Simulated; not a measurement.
# H₆N₃NbO: single points with varied inputs

Aim: run H₆N₃NbO under a spread of inputs, and see what each costs and gives.

Computed with an electronic-structure code, Gaussian basis. Level: the settings change from run to run.

1 further run of the same task is left out (for a known fault of the program).

## 1. The geometry

The structure was relaxed beforehand with PBE0-D4 in a triple-zeta def2 set. Nb takes a core potential in def2 sets; no spin-orbit term is included.

11 atoms, charge 0, spin multiplicity 1.

Atoms are counted from 1 here; the program's logs count them from 0.

Bond lengths: N1–Nb2 1.986 Å, N1–H6 1.009 Å, N1–H7 1.010 Å, Nb2–N3 1.986 Å, Nb2–N4 1.986 Å, Nb2–O5 1.696 Å, N3–H8 1.010 Å, N3–H9 1.009 Å, N4–H10 1.010 Å, N4–H11 1.009 Å. Angles: Nb2–N1–H6 123.7°, Nb2–N1–H7 126.4°, H6–N1–H7 109.6°, N1–Nb2–N3 110.3°, N1–Nb2–N4 110.2°, N1–Nb2–O5 108.7°, N3–Nb2–N4 110.2°, N3–Nb2–O5 108.7°, N4–Nb2–O5 108.7°, Nb2–N3–H8 126.4°, Nb2–N3–H9 123.7°, H8–N3–H9 109.6°, Nb2–N4–H10 126.4°, Nb2–N4–H11 123.7°, H10–N4–H11 109.6°.

## 2. HSE06/cc-pVTZ-DK

Set apart from the defaults: D3(BJ) with three-body dispersion.

in.yaml

```yaml
crystal:
  periodic: [false, false, false]
  atoms:
    - {symbol: N, position_ang: [-1.661534, 0.873117, -0.142533]}
    - {symbol: Nb, position_ang: [0.194055, 0.304253, 0.279988]}
    - {symbol: N, position_ang: [0.180749, -1.455066, 1.201912]}
    - {symbol: N, position_ang: [1.276712, 0.201112, -1.382096]}
    - {symbol: O, position_ang: [0.892775, 1.453913, 1.313327]}
    - {symbol: H, position_ang: [-2.055162, 1.757420, 0.143734]}
    - {symbol: H, position_ang: [-2.376049, 0.309996, -0.580160]}
    - {symbol: H, position_ang: [-0.004645, -2.352495, 0.778370]}
    - {symbol: H, position_ang: [0.457183, -1.585110, 2.163975]}
    - {symbol: H, position_ang: [1.011424, -0.254719, -2.242910]}
    - {symbol: H, position_ang: [2.149793, 0.690479, -1.513008]}
basis:
  gaussian: {orbitals: cc-pVTZ-DK}
hamiltonian: {xc: {name: HSE06}, dispersion: d3bjatm}
output: {forces: true}
```

The run is started by

```bash
$ dft run in.yaml --threads 4 --pin off --events-out ev --progress --plain --max-ram 10444MiB
```

Log:

```text
Functional definition: HSE06
  name "HSE06"
  cite "Heyd, Scuseria & Ernzerhof, J. Chem. Phys. 118, 8207 (2003) doi:10.1063/1.1564060"
  cite "Krukau, Vydrov, Izmaylov & Scuseria, J. Chem. Phys. 125, 224106 (2006) doi:10.1063/1.2404663"
  cite "Heyd & Scuseria, J. Chem. Phys. 120, 7274 (2004) doi:10.1063/1.1668634"
  cite "Ernzerhof & Perdew, J. Chem. Phys. 109, 3313 (1998) doi:10.1063/1.476928"
  cite "Perdew, Burke & Ernzerhof, Phys. Rev. Lett. 77, 3865 (1996) doi:10.1103/PhysRevLett.77.3865"
  parent pbe
  parameter a = 0.25
  parameter omega = 0.11/bohr
  # The whole range is PBE's own exchange, as in plane waves. The composition of these papers is wPBEh.
  exchange = pbe_x - a*pbe_x_sr(omega) + a*exact_x_sr(omega)
  correlation = pbe_c
1766 factors; their error is unknown
129 factors; integrals over basis functions are off by at most 5.8e-7 eV
mean field evaluation 1: about -110517.9776 eV, gradient 1.2e2 eV
mean field evaluation 2: about -110375.3420 eV, gradient 3.0e2 eV
mean field evaluation 4: about -110540.3383 eV, gradient 3.4e1 eV
mean field evaluation 8: about -110542.3422 eV, gradient 9.5e-2 eV
mean field evaluation 16: about -110542.7642 eV, gradient 4.7e-4 eV
mean field -110542.76415223 eV, -4062.3716540176 hartree, gradient 3.2e-5 eV, S^2 0.000000; 0 other end points of the search recorded, 0 dependent functions left out
the calculation of the forces begins
reference -110542.76422819 eV, -4062.3716568091 hartree; 38, 38 occupied and 243, 243 virtual orbitals, 1766 factors
Total energy: -110542.93418897 eV, -4062.3779027526 hartree
Relativity: scalar
Atom 0 at    -1.661534     0.873117    -0.142533 Å, force     0.010135    -0.004342     0.000677 eV/Å
Atom 1 at     0.194055     0.304253     0.279988 Å, force     0.096866     0.160589     0.144478 eV/Å
Atom 2 at     0.180749    -1.455066     1.201912 Å, force    -0.001484     0.009530    -0.005432 eV/Å
Atom 3 at     1.276712     0.201112    -1.382096 Å, force    -0.006198    -0.000882     0.008485 eV/Å
Atom 4 at     0.892775     1.453913     1.313327 Å, force    -0.094478    -0.156338    -0.140641 eV/Å
Atom 5 at    -2.055162     1.757420     0.143734 Å, force    -0.003730    -0.006986    -0.007259 eV/Å
Atom 6 at    -2.376049     0.309996    -0.580160 Å, force    -0.000758     0.005216     0.005707 eV/Å
Atom 7 at    -0.004645    -2.352495     0.778370 Å, force     0.005372     0.001687     0.005282 eV/Å
Atom 8 at     0.457183    -1.585110     2.163975 Å, force    -0.005541    -0.007067    -0.006481 eV/Å
Atom 9 at     1.011424    -0.254719    -2.242910 Å, force     0.003912     0.006763     0.001164 eV/Å
Atom 10 at     2.149793     0.690479    -1.513008 Å, force    -0.004097    -0.008170    -0.005979 eV/Å
Dipole moment:    -0.298456    -0.490879    -0.441173 e Å
```

It took 5.5 s on 4 threads of Intel Xeon 6975P-C, shared host; peak memory 1.2 GiB.

Largest force 0.237 eV/Å, dipole 3.48 D.

## 3. SPW92/def2-mTZVP

Options: charge +1, multiplicity 2, restricted open-shell orbitals.

Edit in.yaml of step 2 so:

```diff
@@ -15,4 +15,6 @@
 basis:
-  gaussian: {orbitals: cc-pVTZ-DK}
-hamiltonian: {xc: {name: HSE06}, dispersion: d3bjatm}
+  gaussian: {orbitals: def2-mTZVP}
+total_charge: 1
+magnetization: {spin_polarized: false, initial_magnetization: 1}
+hamiltonian: {xc: {name: SPW92}}
 output: {forces: true}
```

The command is unchanged.

Log:

```text
Functional definition: SPW92
  name "SPW92"
  cite "Dirac, Proc. Camb. Phil. Soc. 26, 376 (1930) doi:10.1017/S0305004100016108"
  cite "Slater, Phys. Rev. 81, 385 (1951) doi:10.1103/PhysRev.81.385"
  cite "Perdew & Wang, Phys. Rev. B 45, 13244 (1992) doi:10.1103/PhysRevB.45.13244"
  exchange = slater_x
  correlation = pw_c
1135 factors; their error is unknown
mean field evaluation 1: about -8067.6980 eV, gradient 1.5e2 eV
mean field evaluation 2: about -7790.8125 eV, gradient 3.5e2 eV
mean field evaluation 4: about -8086.7604 eV, gradient 9.6e1 eV
mean field evaluation 8: about -8109.0967 eV, gradient 6.0e0 eV
mean field evaluation 16: about -8109.1832 eV, gradient 1.6e-1 eV
mean field evaluation 32: about -7915.6558 eV, gradient 2.3e2 eV
mean field evaluation 64: about -8040.0889 eV, gradient 1.3e2 eV
mean field evaluation 96: about -8061.4039 eV, gradient 7.2e1 eV
mean field -8109.18329750 eV, -298.0069895812 hartree, gradient 9.2e-6 eV, S^2 0.750000; 4 other end points of the search recorded, 0 dependent functions left out
the calculation of the forces begins
reference -8109.18336413 eV, -298.0069920298 hartree; 24, 23 occupied and 108, 109 virtual orbitals, 1135 factors
Total energy: -8109.18336413 eV, -298.0069920298 hartree
Atom 0 at    -1.661534     0.873117    -0.142533 Å, force     0.524084    -0.186390     0.117804 eV/Å
Atom 1 at     0.194055     0.304253     0.279988 Å, force     0.165439     0.273745     0.246319 eV/Å
Atom 2 at     0.180749    -1.455066     1.201912 Å, force     0.004959     0.492048    -0.284800 eV/Å
Atom 3 at     1.276712     0.201112    -1.382096 Å, force    -0.329208     0.023067     0.462187 eV/Å
Atom 4 at     0.892775     1.453913     1.313327 Å, force     0.003328     0.004702     0.004094 eV/Å
Atom 5 at    -2.055162     1.757420     0.143734 Å, force    -0.376756     0.811124     0.274903 eV/Å
Atom 6 at    -2.376049     0.309996    -0.580160 Å, force    -0.615437    -0.465929    -0.477905 eV/Å
Atom 7 at    -0.004645    -2.352495     0.778370 Å, force    -0.258623    -0.795998    -0.352242 eV/Å
Atom 8 at     0.457183    -1.585110     2.163975 Å, force     0.269207    -0.131309     0.886322 eV/Å
Atom 9 at     1.011424    -0.254719    -2.242910 Å, force    -0.189178    -0.487480    -0.741990 eV/Å
Atom 10 at     2.149793     0.690479    -1.513008 Å, force     0.802185     0.462420    -0.134692 eV/Å
Dipole moment:    -0.423710    -0.697072    -0.626541 e Å
```

It took 2.1 s on 4 threads of Intel Xeon 6975P-C, shared host.

Largest force 0.936 eV/Å.

## 4. PBE0/def2-SVP

Set apart from the defaults: atoms shaken by 0.08 Å.

in.yaml

```yaml
crystal:
  periodic: [false, false, false]
  atoms:
    - {symbol: N, position_ang: [-1.585688, 0.889153, -0.109711]}
    - {symbol: Nb, position_ang: [0.182718, 0.255884, 0.314759]}
    - {symbol: N, position_ang: [0.122238, -1.479203, 1.171333]}
    - {symbol: N, position_ang: [1.296946, 0.300255, -1.410546]}
    - {symbol: O, position_ang: [0.950788, 1.528965, 1.310213]}
    - {symbol: H, position_ang: [-2.028331, 1.788285, 0.129935]}
    - {symbol: H, position_ang: [-2.314142, 0.330875, -0.580429]}
    - {symbol: H, position_ang: [0.029204, -2.364477, 0.823779]}
    - {symbol: H, position_ang: [0.428818, -1.591497, 2.114724]}
    - {symbol: H, position_ang: [0.940688, -0.213535, -2.147670]}
    - {symbol: H, position_ang: [2.307406, 0.885797, -1.390576]}
basis:
  gaussian: {orbitals: def2-SVP}
hamiltonian: {xc: {name: PBE0}}
```

The command is unchanged.

Log:

```text
Functional definition: PBE0
  name "PBE0"
  cite "Adamo & Barone, J. Chem. Phys. 110, 6158 (1999) doi:10.1063/1.478522"
  cite "Perdew, Burke & Ernzerhof, Phys. Rev. Lett. 77, 3865 (1996) doi:10.1103/PhysRevLett.77.3865"
  parent pbe
  parameter a = 0.25
  parameter kappa = 0.804
  parameter beta = 0.06672455060314922
  exchange = (1 - a)*pbe_x(kappa = kappa, mu = beta*pi^2/3) + a*exact_x
  correlation = pbe_c(beta = beta)
1329 factors; their error is unknown
mean field evaluation 1: about -8134.2402 eV, gradient 1.0e2 eV
mean field evaluation 2: about -7978.5471 eV, gradient 2.7e2 eV
mean field evaluation 4: about -8154.8067 eV, gradient 2.4e1 eV
mean field evaluation 8: about -8155.8465 eV, gradient 6.8e-1 eV
mean field evaluation 16: about -8155.8584 eV, gradient 2.9e-4 eV
mean field -8155.85843044 eV, -299.7222690792 hartree, gradient 4.5e-5 eV, S^2 0.000000; 0 other end points of the search recorded, 0 dependent functions left out
reference -8155.85849218 eV, -299.7222713482 hartree; 24, 24 occupied and 93, 93 virtual orbitals, 1329 factors
Total energy: -8155.85849218 eV, -299.7222713482 hartree
```

Wall time 0.65 s (4 threads of Intel Xeon 6975P-C, shared host).

## 5. revPBE/STO-3G

Options: multiplicity 3, finite nuclei, D3(BJ) dispersion, high accuracy.

in.yaml

```yaml
crystal:
  periodic: [false, false, false]
  atoms:
    - {symbol: N, position_ang: [-1.661534, 0.873117, -0.142533]}
    - {symbol: Nb, position_ang: [0.194055, 0.304253, 0.279988]}
    - {symbol: N, position_ang: [0.180749, -1.455066, 1.201912]}
    - {symbol: N, position_ang: [1.276712, 0.201112, -1.382096]}
    - {symbol: O, position_ang: [0.892775, 1.453913, 1.313327]}
    - {symbol: H, position_ang: [-2.055162, 1.757420, 0.143734]}
    - {symbol: H, position_ang: [-2.376049, 0.309996, -0.580160]}
    - {symbol: H, position_ang: [-0.004645, -2.352495, 0.778370]}
    - {symbol: H, position_ang: [0.457183, -1.585110, 2.163975]}
    - {symbol: H, position_ang: [1.011424, -0.254719, -2.242910]}
    - {symbol: H, position_ang: [2.149793, 0.690479, -1.513008]}
basis:
  gaussian: {orbitals: STO-3G, nuclear_model: gaussian}
magnetization: {spin_polarized: true, initial_magnetization: 2}
hamiltonian: {xc: {name: revPBE}, dispersion: d3bj}
accuracy: high
output: {forces: true}
```

Same command.

Log:

```text
Functional definition: revPBE
  name "revPBE"
  cite "Zhang & Yang, Phys. Rev. Lett. 80, 890 (1998) doi:10.1103/PhysRevLett.80.890"
  cite "Perdew, Burke & Ernzerhof, Phys. Rev. Lett. 77, 3865 (1996) doi:10.1103/PhysRevLett.77.3865"
  parameter kappa = 1.245
  parameter beta = 0.06672455060314922
  exchange = pbe_x(kappa = kappa, mu = beta*pi^2/3)
  correlation = pbe_c(beta = beta)
1169 factors; integrals over basis functions are off by at most 4.3e-9 eV
mean field evaluation 1: about -107682.2144 eV, gradient 1.6e1 eV
mean field evaluation 2: about -107649.9319 eV, gradient 8.1e1 eV
mean field evaluation 4: about -107678.7710 eV, gradient 2.5e1 eV
mean field evaluation 8: about -107684.0981 eV, gradient 9.3e-1 eV
mean field evaluation 16: about -107684.0298 eV, gradient 1.4e-2 eV
mean field evaluation 32: about -107684.0298 eV, gradient 3.9e-7 eV
mean field evaluation 64: about -107684.0302 eV, gradient 3.2e-8 eV
mean field evaluation 96: about -107681.6730 eV, gradient 4.2e0 eV
mean field evaluation 128: about -107677.6781 eV, gradient 2.5e1 eV
mean field evaluation 160: about -107682.6105 eV, gradient 2.9e0 eV
mean field -107684.03023304 eV, -3957.3151202068 hartree, gradient 9.6e-8 eV, S^2 2.003574; 12 other end points of the search recorded, 0 dependent functions left out
the calculation of the forces begins
reference -107684.03023680 eV, -3957.3151203453 hartree; 39, 37 occupied and 14, 16 virtual orbitals, 1169 factors
Total energy: -107684.58091485 eV, -3957.3353573902 hartree
Atom 0 at    -1.661534     0.873117    -0.142533 Å, force     0.017970     0.382574    -0.155624 eV/Å
Atom 1 at     0.194055     0.304253     0.279988 Å, force     3.147598    -0.299074     0.681442 eV/Å
Atom 2 at     0.180749    -1.455066     1.201912 Å, force    -0.165305     1.334394    -1.068996 eV/Å
Atom 3 at     1.276712     0.201112    -1.382096 Å, force    -1.296856    -0.406710     1.932093 eV/Å
Atom 4 at     0.892775     1.453913     1.313327 Å, force    -0.356924     1.198585     0.747446 eV/Å
Atom 5 at    -2.055162     1.757420     0.143734 Å, force    -1.317234     2.145214     0.430049 eV/Å
Atom 6 at    -2.376049     0.309996    -0.580160 Å, force    -1.978349    -1.248125    -0.914662 eV/Å
Atom 7 at    -0.004645    -2.352495     0.778370 Å, force    -0.724043    -2.539773    -0.637294 eV/Å
Atom 8 at     0.457183    -1.585110     2.163975 Å, force     0.814422    -0.662013     2.272091 eV/Å
Atom 9 at     1.011424    -0.254719    -2.242910 Å, force    -0.411762    -0.898234    -2.680843 eV/Å
Atom 10 at     2.149793     0.690479    -1.513008 Å, force     2.270481     0.993162    -0.605702 eV/Å
Dipole moment:    -0.255182    -0.389357    -0.332739 e Å
```

It took 9.5 s on 4 threads of Intel Xeon 6975P-C, shared host.

Largest force 3.234 eV/Å, dipole 2.75 D, ⟨S²⟩ 2.004.

(Part 1 of 2 ends here.)
